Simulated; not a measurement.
# LaReN3 (Pm-3m): melt, quench and glass

What does a liquid and a glass of the formula of LaReN3 (Pm-3m) look like? Random packing, a short run at 2805 K, a quench and a relaxation.

Program: an electronic-structure code. Level of theory: DFT PBEsol, scalar-relativistic, plane waves, PAW. These are calculated values, not measurements.

3 further runs of the same task are left out: 1 that didn't finish, 2 set aside as unsound or not needed.

## Step 1: Starting point

The cell holds 15 atoms (La3N9Re3): a = 5.926 Å, b = 5.926 Å, c = 5.926 Å, α = 90.00°, β = 90.00°, γ = 90.00°.

Coordinates:

```
La N Re
1.0
     5.92643    0.00000    0.00000
     0.00000    5.92643    0.00000
     0.00000    0.00000    5.92643
La N Re
3 9 3
Direct
  0.18787 0.06498 0.42632
  0.69547 0.83929 0.97929
  0.51964 0.37562 0.52802
  0.26663 0.60763 0.42896
  0.04124 0.60641 0.76493
  0.48260 0.57567 0.15208
  0.77862 0.84445 0.56853
  0.04724 0.21215 0.90826
  0.90848 0.60846 0.12931
  0.25588 0.85837 0.04378
  0.56513 0.19143 0.87151
  0.83123 0.25805 0.19771
  0.48153 0.28619 0.09373
  0.02116 0.43668 0.29146
  0.26781 0.70458 0.65685
```

The host was relaxed before at PBEsol: a = 3.922 Å, b = 3.922 Å, c = 3.922 Å, α = 90.00°, β = 90.00°, γ = 90.00° (conventional cell), 12.067 Å³/atom.

## Step 2: Relaxing the overlaps of the random packing

File input.yaml:

```yaml
crystal:
  lattice:
    - [5.9264335639, 0.0, 0.0]
    - [0.0, 5.9264335639, 0.0]
    - [0.0, 0.0, 5.9264335639]
  atoms:
    - { symbol: La, position: [0.1878725176, 0.0649781645, 0.4263157168] }
    - { symbol: La, position: [0.6954712107, 0.8392867158, 0.9792938534] }
    - { symbol: La, position: [0.5196392963, 0.375619227, 0.5280222903] }
    - { symbol: "N", position: [0.2666251598, 0.6076306461, 0.4289624592] }
    - { symbol: "N", position: [0.0412380681, 0.6064101531, 0.7649280931] }
    - { symbol: "N", position: [0.4825974413, 0.5756700716, 0.1520831793] }
    - { symbol: "N", position: [0.7786203067, 0.8444466557, 0.5685341904] }
    - { symbol: "N", position: [0.0472356963, 0.2121510195, 0.9082593555] }
    - { symbol: "N", position: [0.9084811196, 0.6084561006, 0.1293106202] }
    - { symbol: "N", position: [0.2558808596, 0.8583706955, 0.0437796707] }
    - { symbol: "N", position: [0.5651293818, 0.1914277115, 0.8715066161] }
    - { symbol: "N", position: [0.8312258991, 0.2580538051, 0.1977127367] }
    - { symbol: Re, position: [0.4815277436, 0.2861927254, 0.0937280643] }
    - { symbol: Re, position: [0.0211644222, 0.4366798839, 0.2914577717] }
    - { symbol: Re, position: [0.2678056309, 0.7045814494, 0.6568519594] }
basis:
  ecutwfc: 420
kpoints:
  mp_grid: { grid: [1, 1, 1] }
hamiltonian:
  xc: pbesol
scf:
  occupations: { method: gaussian, width: 0.1 }
  convergence: { dr2_threshold: 0.0001 }
output:
  forces: true
  stress: false
  eigenvalues: true
relax:
  adjacent_minimum: "off"
  f_tol: 0.3
  max_steps: 10
```

The run is started by

```
> dft run input.yaml --threads 8 --pin off --max-ram 14336MiB --backend cpu --events-out ev --progress --plain --runs-dir out
```

Log:

```text
Warning: scf.convergence.dr2_threshold = 1e-4 eV is looser than this run's default, which is 1e-7 eV or tighter. The error in the forces grows as the threshold's square root, so leave the key out unless less accurate forces are enough
Warning: RAYON_NUM_THREADS=8 ignored (pool sized by the plan → 8); use --threads N
Engine: dft, aarch64-unknown-linux-gnu
Pseudopotentials: kind: paw
Pseudopotential: La, paw, valence charge 11, recommended cutoff 420 eV (normal), La.paw
Pseudopotential: N, paw, valence charge 5, recommended cutoff 420 eV (normal), N.paw
Pseudopotential: Re, paw, valence charge 15, recommended cutoff 420 eV (normal), Re.paw
Functional definition: PBEsol
  exchange = pbesol_x
  correlation = pbesol_c
Crystal: 15 atoms, lattice volume = 208.152 Å³
Basis set: ecut = 420 eV, 4067 PW (Γ), exchange–correlation on 80×80×80 points (8 copies of the dense FFT grid, shifted against one another)
Bands: 77, of which v1, the nominal top of the filled ones, is band 62 counted from 1 (61 counted from 0)
Symmetry: 1 space group operations
Space group: P1 (ITA 1), of the structure as read, at distance tolerance 5.9e-5 Å
k-points: 1
Non-local potential: La, projectors of the file, l = 0: 3, l = 1: 2, l = 2: 2, l = 3: 3
Non-local potential: N, projectors of the file, l = 0: 2, l = 1: 2, l = 2: 1
Non-local potential: Re, projectors of the file, l = 0: 3, l = 1: 2, l = 2: 2, l = 3: 1
PAW form: soft (Blöchl's): semilocal exchange-correlation on the pseudo side does not see the compensation charge
PAW frozen core: La, regenerated for the run's functional, and the local potential with it (the file was generated under x = pbe(κ = 0.804, μ = 0.2195149727645171), c = pbe(β = 0.06672455060314922))
PAW frozen core: N, regenerated for the run's functional, and the local potential with it (the file was generated under x = pbe(κ = 0.804, μ = 0.2195149727645171), c = pbe(β = 0.06672455060314922))
PAW frozen core: Re, regenerated for the run's functional, and the local potential with it (the file was generated under x = pbe(κ = 0.804, μ = 0.2195149727645171), c = pbe(β = 0.06672455060314922))
PAW one-centre angular grid: La, 590 points (default); XC on 64 Gauss nodes
PAW one-centre angular grid: N, 110 points (default); XC on 64 Gauss nodes
PAW one-centre angular grid: Re, 590 points (default); XC on 64 Gauss nodes
Initial density: superposition of atomic densities (neutral atoms: chi_scale 0, normalization atom), corrected by the library's trained network
Initial wavefunctions: pseudopotential atomic-orbital guess
Functional: x = pbesol(κ = 0.804, μ = 0.12345679012345678), c = pbesol(β = 0.046)
SCF iter   1: F=—  HF=-54072.688417 eV  |F-HF|=—  |Δ(HF+E_count)|=         —  Δρ=3.26e-2  dr2=2.18e0  ethr=1.77e-3  ⟨swp⟩=5.0  Hψ=309  notcnv=0
preconditioner: auto → Resta (q_TF=auto, 2.499 Å⁻¹)  ε∞=7.3  [insulator: Δε(μ)=0.232 eV  Ē_g=9.855 eV  σ=0.100 eV  W_gap=0.68  n_scr=56 (ndim 8)  ℏωp=24.8 eV  f_vac=0.002  D(μ)=17.80/eV (n_scr^D=202)  ε∞_Penn≈7.3]
SCF iter   2: F=—  HF=-54072.445314 eV  |F-HF|=—  |Δ(HF+E_count)|=   2.43e-1  Δρ=1.45e-2  dr2=3.51e-1  ethr=1.77e-3  ⟨swp⟩=2.0  Hψ=94  notcnv=0  defer=5
SCF iter   3: F=—  HF=-54072.385699 eV  |F-HF|=—  |Δ(HF+E_count)|=   5.96e-2  Δρ=3.57e-3  dr2=2.30e-2  ethr=2.85e-4  ⟨swp⟩=2.0  Hψ=120  notcnv=0  defer=9
SCF iter   4: F=—  HF=-54072.383217 eV  |F-HF|=—  |Δ(HF+E_count)|=   2.48e-3  Δρ=1.24e-3  dr2=4.46e-3  ethr=1.87e-5  ⟨swp⟩=3.0  Hψ=140  notcnv=0  defer=9
SCF iter   5: F=—  HF=-54072.383165 eV  |F-HF|=—  |Δ(HF+E_count)|=   5.17e-5  Δρ=4.69e-4  dr2=5.24e-4  ethr=3.63e-6  ⟨swp⟩=3.0  Hψ=113  notcnv=0  defer=9
SCF iter   6: F=—  HF=-54072.383176 eV  |F-HF|=—  |Δ(HF+E_count)|=   1.09e-5  Δρ=2.33e-4  dr2=1.75e-4  ethr=4.26e-7  ⟨swp⟩=3.0  Hψ=118  notcnv=0  defer=9
SCF iter   7: F=-54072.383173 eV  HF=-54072.383177 eV  |F-HF|=4.18e-6  |Δ(HF+E_count)|=   1.22e-6  Δρ=6.72e-5  dr2=1.09e-5  ethr=8.13e-8  ⟨swp⟩=12.0  Hψ=368  notcnv=0
SCF 1 converged in 7 iterations: F = -54072.383173 eV  dr2 = 1.09e-5
relax step   1: F+E_penalty+E_count = -54072.38317320 eV  Δ(F+E_penalty+E_count) = +0.000e0 eV  max|allowed force component| = 2.490e1 eV/Å  Δτ_max = 0.0000 Å  (7 SCF iters, accepted)
[... 13 lines left out ...]
relax step   2: F+E_penalty+E_count = -54083.18416117 eV  Δ(F+E_penalty+E_count) = -1.080e1 eV  max|allowed force component| = 1.036e1 eV/Å  Δτ_max = 0.1917 Å  (8 SCF iters, accepted)
[... 18 lines left out ...]
relax step   4: F+E_penalty+E_count = -54093.04744144 eV  Δ(F+E_penalty+E_count) = -4.249e0 eV  max|allowed force component| = 4.431e0 eV/Å  Δτ_max = 0.1978 Å  (6 SCF iters, accepted)
[... 1 line left out ...]
relax step   6: F+E_penalty+E_count = -54098.90499677 eV  Δ(F+E_penalty+E_count) = -2.650e0 eV  max|allowed force component| = 2.380e0 eV/Å  Δτ_max = 0.1935 Å  (12 SCF iters, accepted)
[... 1 line left out ...]
relax step   8: F+E_penalty+E_count = -54101.31651764 eV  Δ(F+E_penalty+E_count) = -6.227e-1 eV  max|allowed force component| = 5.204e0 eV/Å  Δτ_max = 0.1927 Å  (11 SCF iters, accepted)
[... 25 lines left out ...]
relax step  10: F+E_penalty+E_count = -54102.96253087 eV  Δ(F+E_penalty+E_count) = -5.188e-1 eV  max|allowed force component| = 1.442e0 eV/Å  Δτ_max = 0.1945 Å  (9 SCF iters, accepted)
Step failed. What follows is not a result of the run: it is the report of the last solve that finished, which converged after 9 SCF iterations.
Free energy (F): -54102.962531 eV
Harris-Foulkes:  -54102.962587 eV  (|F-HF|=5.66e-5)
Internal energy: -54102.867437 eV  (E = F + TS)
E sigma→0 (E₀):  -54102.914984 eV
Entropy (-TS):   -0.095094 eV (-6.340 meV/atom)
Fermi energy:    13.921447 eV
--- Per-component energies (eV) ---
  E_band       = -571.072583
  E_kinetic    = 3395.217390
  E_local      = -8035.069519  (includes V_loc(G=0)·N_el)
  E_nonlocal   = 869.717547
  E_hartree    = 3024.368628
  E_xc         = -2159.247726
  E_vxc        = -2043.802924  (∫ρ·V_xc dr)
  E_paw        = -42683.147775  (= ΣΔE_a)
  E_vpaw       = -805.594775  (= ΣTr[D̂ρ^β])
  E_aug_tail   = 0.000578  (compensation charges beyond the density's cutoff)
  E_ewald      = -8516.167762
  E_core_change = 1.461202  (= ΣΔE_core)
  E_smearing   = -0.095094  (= −TS)
  E_closure    = -0.000000  (closes the sum)
  Σ components = -54102.962531   (vs F -54102.962531, Δ=0.00e0)
--- Forces (eV/Å), atoms counted from 1 ---
  atom   1  La     0.22820240     0.37776278     0.19339996
  atom   2  La     0.73379428    -0.49131925    -0.15160312
  atom   3  La     0.47841458     0.33780947     0.38528128
  atom   4  N      0.13922451    -0.24589188    -0.04156253
  atom   5  N     -0.74276394    -0.40523251    -0.09514539
  atom   6  N      0.56548529    -1.04693515     0.21807188
  atom   7  N      0.30306870    -0.29579675     0.23262643
  atom   8  N     -0.40601584     1.06878779     0.39847656
  atom   9  N     -0.04362931     0.23523788     0.33501890
  atom  10  N     -0.32244480    -0.76129947    -0.23438064
  atom  11  N     -0.23785809    -0.53758149     0.33521338
  atom  12  N     -0.78938286     0.11007147    -0.12216848
  atom  13  Re     0.27740056     0.23515195    -0.43369194
  atom  14  Re     0.31486480     0.12116397     0.42285059
  atom  15  Re    -0.50214214     1.29553724    -1.44199589
  max |Σ_I F_I| component: 3.78e-3 eV/Å
--- Band table (eV) ---
[... 1 line left out ...]
End of that report.
Error: geometry relaxation did not converge after 10 steps: max|allowed force component| = 1.44e0 eV/Å (threshold 3.0e-1). Raise `relax.max_steps` over both its present limit and 10, loosen `relax.f_tol`, or start from a geometry closer to equilibrium. Where this run's directory can be resumed (`checkpoint.write`), a resume goes on for up to `relax.max_steps` more
```

Run time: 7.6 s. Hardware: 8 threads of Arm Neoverse V1, shared host; peak memory 0.41 GiB.

Relaxation path:

```
step  energy from step 1 (eV/cell)  largest force component (eV/Å)
   1                        0.0000                         24.9039
   2                      -10.8010                         10.3625
   3                      -16.4151                          7.5664
   4                      -20.6643                          4.4315
   5                      -23.8719                          1.8866
   6                      -26.5218                          2.3804
   7                      -28.3107                          1.7646
   8                      -28.9333                          5.2036
   9                      -30.0606                          1.2192
  10                      -30.5794                          1.4420
```

Step 1 is the start. It did not converge within 10 steps.

Largest move: Re15, 1.19 Å.

## Step 3: The hot run at 2805 K

File input.yaml:

```yaml
crystal:
  lattice:
    - [5.9264335639, 0.0, 0.0]
    - [0.0, 5.9264335639, 0.0]
    - [0.0, 0.0, 5.9264335639]
  atoms:
    - { symbol: La, position: [0.1204727923, -0.0448389402, 0.3730909958] }
    - { symbol: La, position: [0.7341352861, 0.9080177719, 0.9387905795] }
    - { symbol: La, position: [0.6277154649, 0.4648063579, 0.5064443847] }
    - { symbol: "N", position: [0.2613258013, 0.5981334241, 0.5185764705] }
    - { symbol: "N", position: [-0.0898926807, 0.5870866454, 0.7558996404] }
    - { symbol: "N", position: [0.4893960202, 0.6132644466, 0.0243125985] }
    - { symbol: "N", position: [0.8888004806, 0.7623262712, 0.6145404248] }
    - { symbol: "N", position: [0.145081353, 0.2304493901, 1.0095483119] }
    - { symbol: "N", position: [0.9371953537, 0.6503180975, 0.1669310875] }
    - { symbol: "N", position: [0.2343002727, 0.9107828413, 0.0052453132] }
    - { symbol: "N", position: [0.5078204231, 0.2087457805, 0.7547707996] }
    - { symbol: "N", position: [0.7211617162, 0.1997936849, 0.2110755122] }
    - { symbol: Re, position: [0.4686391858, 0.3069853024, 0.0390126705] }
    - { symbol: Re, position: [0.0925418288, 0.4249439351, 0.2813793459] }
    - { symbol: Re, position: [0.2118216608, 0.6491401546, 0.8411283019] }
basis:
  ecutwfc: 420
kpoints:
  mp_grid: { grid: [1, 1, 1] }
hamiltonian:
  xc: pbesol
scf:
  occupations: { method: gaussian, width: 0.1 }
  convergence: { dr2_threshold: 1.0e-06 }
output:
  forces: true
  stress: true
  eigenvalues: true
md:
  timestep: 2.0
  n_steps: 240
  ensemble: nvt_langevin
  friction: 0.04
  temperature: 2805
  initial_velocities: maxwell_boltzmann
  seed: 166881
```

The run is started by

```
> dft run input.yaml --threads 8 --pin off --max-ram 14336MiB --backend cpu --events-out ev --progress --plain --runs-dir out
```

Log (excerpt; [...] marks lines left out):

```text
Warning: md: disabling space-group detection — thermal motion breaks the input geometry's symmetry, so no spatial operation reduces the k-mesh or symmetrises the density; time reversal is kept, so that k and −k are solved as one point where they differ and the mesh holds both, and exact [...]
Warning: scf.convergence.dr2_threshold = 1e-6 eV is looser than this run's default, which is 1e-7 eV or tighter. The error in the forces grows as the threshold's square root, so leave the key out unless less accurate forces are enough
Warning: output.stress: scf.convergence.dr2_threshold = 1e-6 eV is looser than the 1.5e-9 eV advised for a printed stress (1e-10 eV for each atom of the cell: 15). What an SCF threshold leaves in a stress goes as its square root, and in the free energy as the threshold itself, and one [...]
Warning: RAYON_NUM_THREADS=8 ignored (pool sized by the plan → 8); use --threads N
[...]
md step     6: t =    12.00 fs  T =  2034.9 K  F+E_penalty+E_count = -54101.03662302 eV  E_kin = 3.945464 eV  P_inst = 26.5405 GPa  (8 SCF iters)
[...]
md step    12: t =    24.00 fs  T =  2204.7 K  F+E_penalty+E_count = -54101.45086482 eV  E_kin = 4.274769 eV  P_inst = 24.4233 GPa  (7 SCF iters)
[...]
md step    18: t =    36.00 fs  T =  3044.7 K  F+E_penalty+E_count = -54099.89652265 eV  E_kin = 5.903311 eV  P_inst = 20.7371 GPa  (9 SCF iters)
[...]
md step    24: t =    48.00 fs  T =  3183.8 K  F+E_penalty+E_count = -54098.84552719 eV  E_kin = 6.173039 eV  P_inst = 23.6638 GPa  (11 SCF iters)
md step    25: t =    50.00 fs  T =  3851.0 K  F+E_penalty+E_count = -54098.97409483 eV  E_kin = 7.466691 eV  P_inst = 25.2446 GPa  (9 SCF iters)
md step    26: t =    52.00 fs  T =  3839.0 K  F+E_penalty+E_count = -54099.28088203 eV  E_kin = 7.443366 eV  P_inst = 25.4428 GPa  (11 SCF iters)
```

## Step 4: The log goes on: melt, thermostat set to 2805 K

The log, continued (excerpt; [...] marks lines left out):

```text
md step    27: t =    54.00 fs  T =  3802.5 K  F+E_penalty+E_count = -54099.60477075 eV  E_kin = 7.372610 eV  P_inst = 25.5827 GPa  (9 SCF iters)
[...]
md step    58: t =   116.00 fs  T =  2472.3 K  F+E_penalty+E_count = -54100.48943298 eV  E_kin = 4.793585 eV  P_inst = 37.8924 GPa  (13 SCF iters)
[...]
md step    89: t =   178.00 fs  T =  2857.9 K  F+E_penalty+E_count = -54101.85589015 eV  E_kin = 5.541143 eV  P_inst = 23.3664 GPa  (10 SCF iters)
[...]
md step   120: t =   240.00 fs  T =  3178.6 K  F+E_penalty+E_count = -54101.28134609 eV  E_kin = 6.162931 eV  P_inst = 26.8988 GPa  (13 SCF iters)
[...]
md step   149: t =   298.00 fs  T =  2154.9 K  F+E_penalty+E_count = -54103.14573097 eV  E_kin = 4.178126 eV  P_inst = 22.6332 GPa  (9 SCF iters)
md step   150: t =   300.00 fs  T =  2345.4 K  F+E_penalty+E_count = -54103.48771157 eV  E_kin = 4.547570 eV  P_inst = 20.5327 GPa  (12 SCF iters)
```

## Step 5: More of the same log: melt, thermostat set to 2805 K

The log, continued (excerpt; [...] marks lines left out):

```text
md step   151: t =   302.00 fs  T =  2652.7 K  F+E_penalty+E_count = -54103.83626118 eV  E_kin = 5.143240 eV  P_inst = 18.5700 GPa  (9 SCF iters)
[...]
md step   173: t =   346.00 fs  T =  3197.7 K  F+E_penalty+E_count = -54104.16300059 eV  E_kin = 6.200021 eV  P_inst = 24.2706 GPa  (12 SCF iters)
[...]
  atom   7  N      0.46748736    -2.08219031     3.26654057
  atom   8  N     -1.11191553    -1.76861744     0.02341424
[...]
--- Stress (GPa, compression-positive) ---
       27.405972      -3.864679      -4.153463
       -3.864671      14.667489       0.146387
       -4.153462       0.146386       7.126714
  P = ⅓ Tr σ = 16.4001 GPa (164.001 kbar)
--- Band table (eV) ---
[...]
--- MD trajectory: 240 steps, t = 0.0 → 480.0 fs ---
  final state: T = 3097.4 K   F+E_penalty+E_count = -54101.64328172 eV   E_kin = 6.005480 eV
```

Wall time 2.7 min (8 threads of Arm Neoverse V1, shared host); peak memory 0.42 GiB.

## Step 6: Frames and traces

One step in 13; energies are changes from step 0; msd is the mean square displacement from the start, the centre of mass held:

```
time (fs)  T (K)  potential energy change (meV/atom)  pressure (GPa)  msd N (Å²)  msd La (Å²)  msd Re (Å²)
      0.0   2618                                 0.0            17.5       0.000        0.000        0.000
     26.0   3006                                84.9            23.9       0.111        0.009        0.009
     52.0   3839                               245.4            25.4       0.229        0.016        0.051
     78.0   2619                               147.4            27.1       0.205        0.075        0.088
    104.0   3003                               105.4            28.3       0.173        0.087        0.104
    130.0   2776                                54.0            26.1       0.379        0.071        0.122
    156.0   3616                               157.8            38.5       0.317        0.077        0.131
    182.0   2346                               103.0            25.6       0.430        0.109        0.223
    208.0   2653                               112.5            34.7       0.443        0.157        0.281
    234.0   2612                               129.6            31.5       0.572        0.195        0.291
    260.0   3184                                 3.4            28.3       0.630        0.248        0.251
    286.0   2584                                32.3            25.0       0.837        0.326        0.216
    312.0   2445                               -87.8            15.3       1.019        0.332        0.199
    338.0   2858                              -112.2            19.8       0.982        0.310        0.187
    364.0   2921                               -89.3            19.1       0.871        0.239        0.222
    390.0   3254                              -147.5            22.7       0.924        0.264        0.266
    416.0   3634                               -54.9            24.4       0.914        0.309        0.286
    442.0   4055                               -97.6            16.3       0.899        0.384        0.324
    468.0   3316                               -47.9            21.6       0.736        0.483        0.338
    480.0   3097                                88.0            19.5       0.715        0.490        0.350
```

time (fs), T (K) and a bar:
```
      0.0       2618 ###########
     20.0       2146 ######
     42.0       2818 #############
     62.0       3783 #######################
     84.0       1569 
    104.0       3003 ###############
    126.0       2748 ############
    146.0       3086 ################
    166.0       3332 ##################
    188.0       2167 ######
    208.0       2653 ###########
    230.0       2950 ##############
    250.0       3155 #################
    272.0       3066 ################
    292.0       2881 ##############
    314.0       2300 ########
    334.0       2575 ##########
    354.0       2365 ########
    376.0       3181 #################
    396.0       2699 ############
    418.0       3210 #################
    438.0       4446 ##############################
    460.0       4264 ############################
    480.0       3097 ################
```

Pair distribution over the second half of the run:

```
r (Å)  g N–N  g La–N  g N–Re
 0.68   0.00    0.00    0.00
 0.84   0.00    0.00    0.00
 1.00   0.00    0.00    0.00
 1.16   0.29    0.00    0.00
 1.32   0.65    0.00    0.00
 1.48   0.29    0.00    0.01
 1.64   0.20    0.00    1.02
 1.80   0.04    0.00    4.76
 1.96   0.04    0.10    4.81
 2.12   0.31    1.21    1.83
 2.28   0.83    3.28    0.74
 2.44   1.02    3.27    0.43
 2.60   1.36    2.54    0.36
 2.76   1.44    1.50    0.40
 2.92   1.56    0.99    0.47
```

First peaks of g(r) that rise above 1 (not always the tallest), and, where a minimum follows, the mean number of second-named atoms round a first-named one up to the next minimum:

```
pair  peak (Å)  height  minimum (Å)  neighbours
La–N      2.36     3.7            -           -
N–Re      1.88     5.6         2.52         1.5
```

(Continued in part 2 of 4.)
